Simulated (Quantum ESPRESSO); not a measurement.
# CoO (Fm-3m) in Quantum ESPRESSO: settings compared, part 2 of 2

Quantum ESPRESSO 7.5.

### Step 3. Single point, LDA, collinear spin, ferromagnetic start, 9.10 Å³/atom

pw.in

```
&CONTROL
  calculation = 'scf'
  prefix = 'pwscf'
  outdir = './tmp'
  pseudo_dir = './pseudo'
  tprnfor = .true.
  tstress = .true.
  disk_io = 'nowf'
/
&SYSTEM
  ibrav = 0
  nat = 2
  ntyp = 2
  ecutwfc = 56
  ecutrho = 448
  nbnd = 21
  occupations = 'smearing'
  smearing = 'fd'
  degauss = 0.00367493
  nspin = 2
  starting_magnetization(1) = 0.1176
  starting_magnetization(2) = 0
/
&ELECTRONS
  conv_thr = 4d-10
  electron_maxstep = 120
  mixing_beta = 0.3
/
ATOMIC_SPECIES
Co    58.9332 co_lda_v1.2.uspp.F.UPF
O     15.9990 o_lda_v1.2.uspp.F.UPF
CELL_PARAMETERS angstrom
   0.0000000000    2.0879877907    2.0879877907
   2.0879877907    0.0000000000    2.0879877907
   2.0879877907    2.0879877907    0.0000000000
ATOMIC_POSITIONS crystal
Co     0.0000000000    0.0000000000    0.0000000000
O      0.5000000000    0.5000000000    0.5000000000
K_POINTS automatic
11 11 11 0 0 0
```

Potentials or basis: GBRV 1.5 LDA.

Launch:

```bash
> OMP_NUM_THREADS=1 mpirun -n 2 pw.x -nk 2 -in pw.in > pw.out
```

Run time: 30 s. Hardware: 2 MPI ranks of Arm Neoverse V2, shared host; peak memory 0.2 GiB.

The run converged. Its results:

```yaml
Free_energy: -4497.4135 eV
Pressure: -9.4 GPa
Band_gap_on_the_k_mesh: none (metal or under the smearing width)
Net_moment: 2.79 μB per cell
Absolute_moment: 2.80 μB per cell
Site_moments: Co +2.36; O +0.32 μB
Valence_electrons_inside_the_program's_atomic_spheres: Co 14.56; O 5.67
```

Caveat: a cell with one magnetic atom can't hold antiferromagnetic order, which such compounds often take; semilocal functionals often make such compounds metallic where correlation or magnetic order opens a gap, which also shifts bond lengths.

### Step 4. Single point, LDA, collinear spin, ferromagnetic start, 9.30 Å³/atom

pw.in: that of step 3 with these lines changed.

```diff
@@ -32,5 +32,5 @@
 CELL_PARAMETERS angstrom
-   0.0000000000    2.0879877907    2.0879877907
-   2.0879877907    0.0000000000    2.0879877907
-   2.0879877907    2.0879877907    0.0000000000
+   0.0000000000    2.1026924146    2.1026924146
+   2.1026924146    0.0000000000    2.1026924146
+   2.1026924146    2.1026924146    0.0000000000
 ATOMIC_POSITIONS crystal
```

Launch:

```bash
> OMP_NUM_THREADS=1 mpirun -n 2 pw.x -nk 2 -in pw.in > pw.out
```

It took 38 s on 2 MPI ranks of Arm Neoverse V2, shared host; peak memory 0.2 GiB.

The run converged. Its results:

```
Free energy                                           : -4497.3874 eV
Pressure                                              : -12.7 GPa
Band gap on the k mesh                                : none (metal or under the smearing width)
Net moment                                            : 2.85 μB per cell
Absolute moment                                       : 2.87 μB per cell
Site moments                                          : Co +2.41; O +0.34 μB
Valence electrons inside the program's atomic spheres : Co 14.58; O 5.69
```

Caveat: a cell with one magnetic atom can't hold antiferromagnetic order, which such compounds often take; semilocal functionals often make such compounds metallic where correlation or magnetic order opens a gap, which also shifts bond lengths.

### Step 5. Single point, LDA, collinear spin, ferromagnetic start, 9.49 Å³/atom

pw.in: that of step 4 with these lines changed.

```diff
@@ -32,5 +32,5 @@
 CELL_PARAMETERS angstrom
-   0.0000000000    2.1026924146    2.1026924146
-   2.1026924146    0.0000000000    2.1026924146
-   2.1026924146    2.1026924146    0.0000000000
+   0.0000000000    2.1171941998    2.1171941998
+   2.1171941998    0.0000000000    2.1171941998
+   2.1171941998    2.1171941998    0.0000000000
 ATOMIC_POSITIONS crystal
```

Launch:

```bash
> OMP_NUM_THREADS=1 mpirun -n 2 pw.x -nk 2 -in pw.in > pw.out
```

Wall time 31 s (2 MPI ranks of Arm Neoverse V2, shared host); peak memory 0.2 GiB.

Results (log left out):

```yaml
Free_energy: -4497.3536 eV
Pressure: -15.7 GPa
Band_gap_on_the_k_mesh: none (metal or under the smearing width)
Net_moment: 2.91 μB per cell
Absolute_moment: 2.93 μB per cell
Site_moments: Co +2.46; O +0.35 μB
Valence_electrons_inside_the_program's_atomic_spheres: Co 14.60; O 5.71
```

Caveat: a cell with one magnetic atom can't hold antiferromagnetic order, which such compounds often take; semilocal functionals often make such compounds metallic where correlation or magnetic order opens a gap, which also shifts bond lengths.

### Step 6. Single point, LDA, collinear spin, ferromagnetic start, 9.68 Å³/atom

pw.in: that of step 5 with these lines changed.

```diff
@@ -32,5 +32,5 @@
 CELL_PARAMETERS angstrom
-   0.0000000000    2.1171941998    2.1171941998
-   2.1171941998    0.0000000000    2.1171941998
-   2.1171941998    2.1171941998    0.0000000000
+   0.0000000000    2.1315000000    2.1315000000
+   2.1315000000    0.0000000000    2.1315000000
+   2.1315000000    2.1315000000    0.0000000000
 ATOMIC_POSITIONS crystal
```

Potentials or basis: GBRV 1.5 LDA.

Launch:

```bash
> OMP_NUM_THREADS=1 mpirun -n 2 pw.x -nk 2 -in pw.in > pw.out
```

Run time: 31 s. Hardware: 2 MPI ranks of Arm Neoverse V2, shared host; peak memory 0.2 GiB.

It converged, with:

| Quantity | Value |
| --- | --- |
| Free energy | -4497.3129 eV |
| Pressure | -18.5 GPa |
| Band gap on the k mesh | none (metal or under the smearing width) |
| Net moment | 2.96 μB per cell |
| Absolute moment | 2.98 μB per cell |
| Site moments | Co +2.49; O +0.36 μB |
| Valence electrons inside the program's atomic spheres | Co 14.62; O 5.72 |

Caveat: a cell with one magnetic atom can't hold antiferromagnetic order, which such compounds often take; semilocal functionals often make such compounds metallic where correlation or magnetic order opens a gap, which also shifts bond lengths.

### Step 7. Single point, LDA, collinear spin, ferromagnetic start, 9.88 Å³/atom

pw.in: that of step 6 with these lines changed.

```diff
@@ -32,5 +32,5 @@
 CELL_PARAMETERS angstrom
-   0.0000000000    2.1315000000    2.1315000000
-   2.1315000000    0.0000000000    2.1315000000
-   2.1315000000    2.1315000000    0.0000000000
+   0.0000000000    2.1456163054    2.1456163054
+   2.1456163054    0.0000000000    2.1456163054
+   2.1456163054    2.1456163054    0.0000000000
 ATOMIC_POSITIONS crystal
```

Launch:

```bash
> OMP_NUM_THREADS=1 mpirun -n 2 pw.x -nk 2 -in pw.in > pw.out
```

Run time: 28 s. Hardware: 2 MPI ranks of Arm Neoverse V2, shared host; peak memory 0.2 GiB.

It converged, with:

| Quantity | Value |
| --- | --- |
| Free energy | -4497.2656 eV |
| Pressure | -21.2 GPa |
| Band gap on the k mesh | none (metal or under the smearing width) |
| Net moment | 2.98 μB per cell |
| Absolute moment | 3.00 μB per cell |
| Site moments | Co +2.52; O +0.37 μB |
| Valence electrons inside the program's atomic spheres | Co 14.64; O 5.74 |

Caveat: a cell with one magnetic atom can't hold antiferromagnetic order, which such compounds often take; semilocal functionals often make such compounds metallic where correlation or magnetic order opens a gap, which also shifts bond lengths.

### Step 8. Single point, LDA, collinear spin, ferromagnetic start, 10.07 Å³/atom

pw.in: that of step 7 with these lines changed.

```diff
@@ -32,5 +32,5 @@
 CELL_PARAMETERS angstrom
-   0.0000000000    2.1456163054    2.1456163054
-   2.1456163054    0.0000000000    2.1456163054
-   2.1456163054    2.1456163054    0.0000000000
+   0.0000000000    2.1595492692    2.1595492692
+   2.1595492692    0.0000000000    2.1595492692
+   2.1595492692    2.1595492692    0.0000000000
 ATOMIC_POSITIONS crystal
```

Launch:

```bash
> OMP_NUM_THREADS=1 mpirun -n 2 pw.x -nk 2 -in pw.in > pw.out
```

Wall time 28 s (2 MPI ranks of Arm Neoverse V2, shared host); peak memory 0.2 GiB.

The run converged. Its results:

- Free energy: -4497.2119 eV
- Pressure: -23.7 GPa
- Band gap on the k mesh: none (metal or under the smearing width)
- Net moment: 2.99 μB per cell
- Absolute moment: 3.01 μB per cell
- Site moments: Co +2.53; O +0.37 μB
- Valence electrons inside the program's atomic spheres: Co 14.66; O 5.75

Caveat: a cell with one magnetic atom can't hold antiferromagnetic order, which such compounds often take; semilocal functionals often make such compounds metallic where correlation or magnetic order opens a gap, which also shifts bond lengths.

### Step 9. Single point, LDA, collinear spin, ferromagnetic start, 10.27 Å³/atom

pw.in: that of step 8 with these lines changed.

```diff
@@ -32,5 +32,5 @@
 CELL_PARAMETERS angstrom
-   0.0000000000    2.1595492692    2.1595492692
-   2.1595492692    0.0000000000    2.1595492692
-   2.1595492692    2.1595492692    0.0000000000
+   0.0000000000    2.1733047310    2.1733047310
+   2.1733047310    0.0000000000    2.1733047310
+   2.1733047310    2.1733047310    0.0000000000
 ATOMIC_POSITIONS crystal
```

Potentials or basis: GBRV 1.5 LDA.

Launch:

```bash
> OMP_NUM_THREADS=1 mpirun -n 2 pw.x -nk 2 -in pw.in > pw.out
```

Wall time 26 s (2 MPI ranks of Arm Neoverse V2, shared host); peak memory 0.22 GiB.

Results (log left out):

| Property | Result |
| --- | --- |
| Free energy | -4497.1526 eV |
| Pressure | -25.9 GPa |
| Band gap on the k mesh | none (metal or under the smearing width) |
| Net moment | 3.00 μB per cell |
| Absolute moment | 3.02 μB per cell |
| Site moments | Co +2.53; O +0.37 μB |
| Valence electrons inside the program's atomic spheres | Co 14.68; O 5.77 |

Caveat: a cell with one magnetic atom can't hold antiferromagnetic order, which such compounds often take; semilocal functionals often make such compounds metallic where correlation or magnetic order opens a gap, which also shifts bond lengths.

### Step 10. Equation of state, LDA, collinear spin, ferromagnetic start

This step only gathers the single runs of the series.

What came out:

* Equilibrium volume: 8.61 Å³/atom (rough: see the caveat)
* Bulk modulus: 173 GPa (rough)

Energy against volume, from the lowest point:
```tsv
volume (Å³/atom)	energy (meV/atom)
9.103	0.00
9.297	13.02
9.490	29.92
9.684	50.27
9.878	73.95
10.071	100.77
10.265	130.44
```

Caveat: the fit is doubtful: noisy points or a state that changes with volume; the minimum lies near or beyond the end of the volumes run.
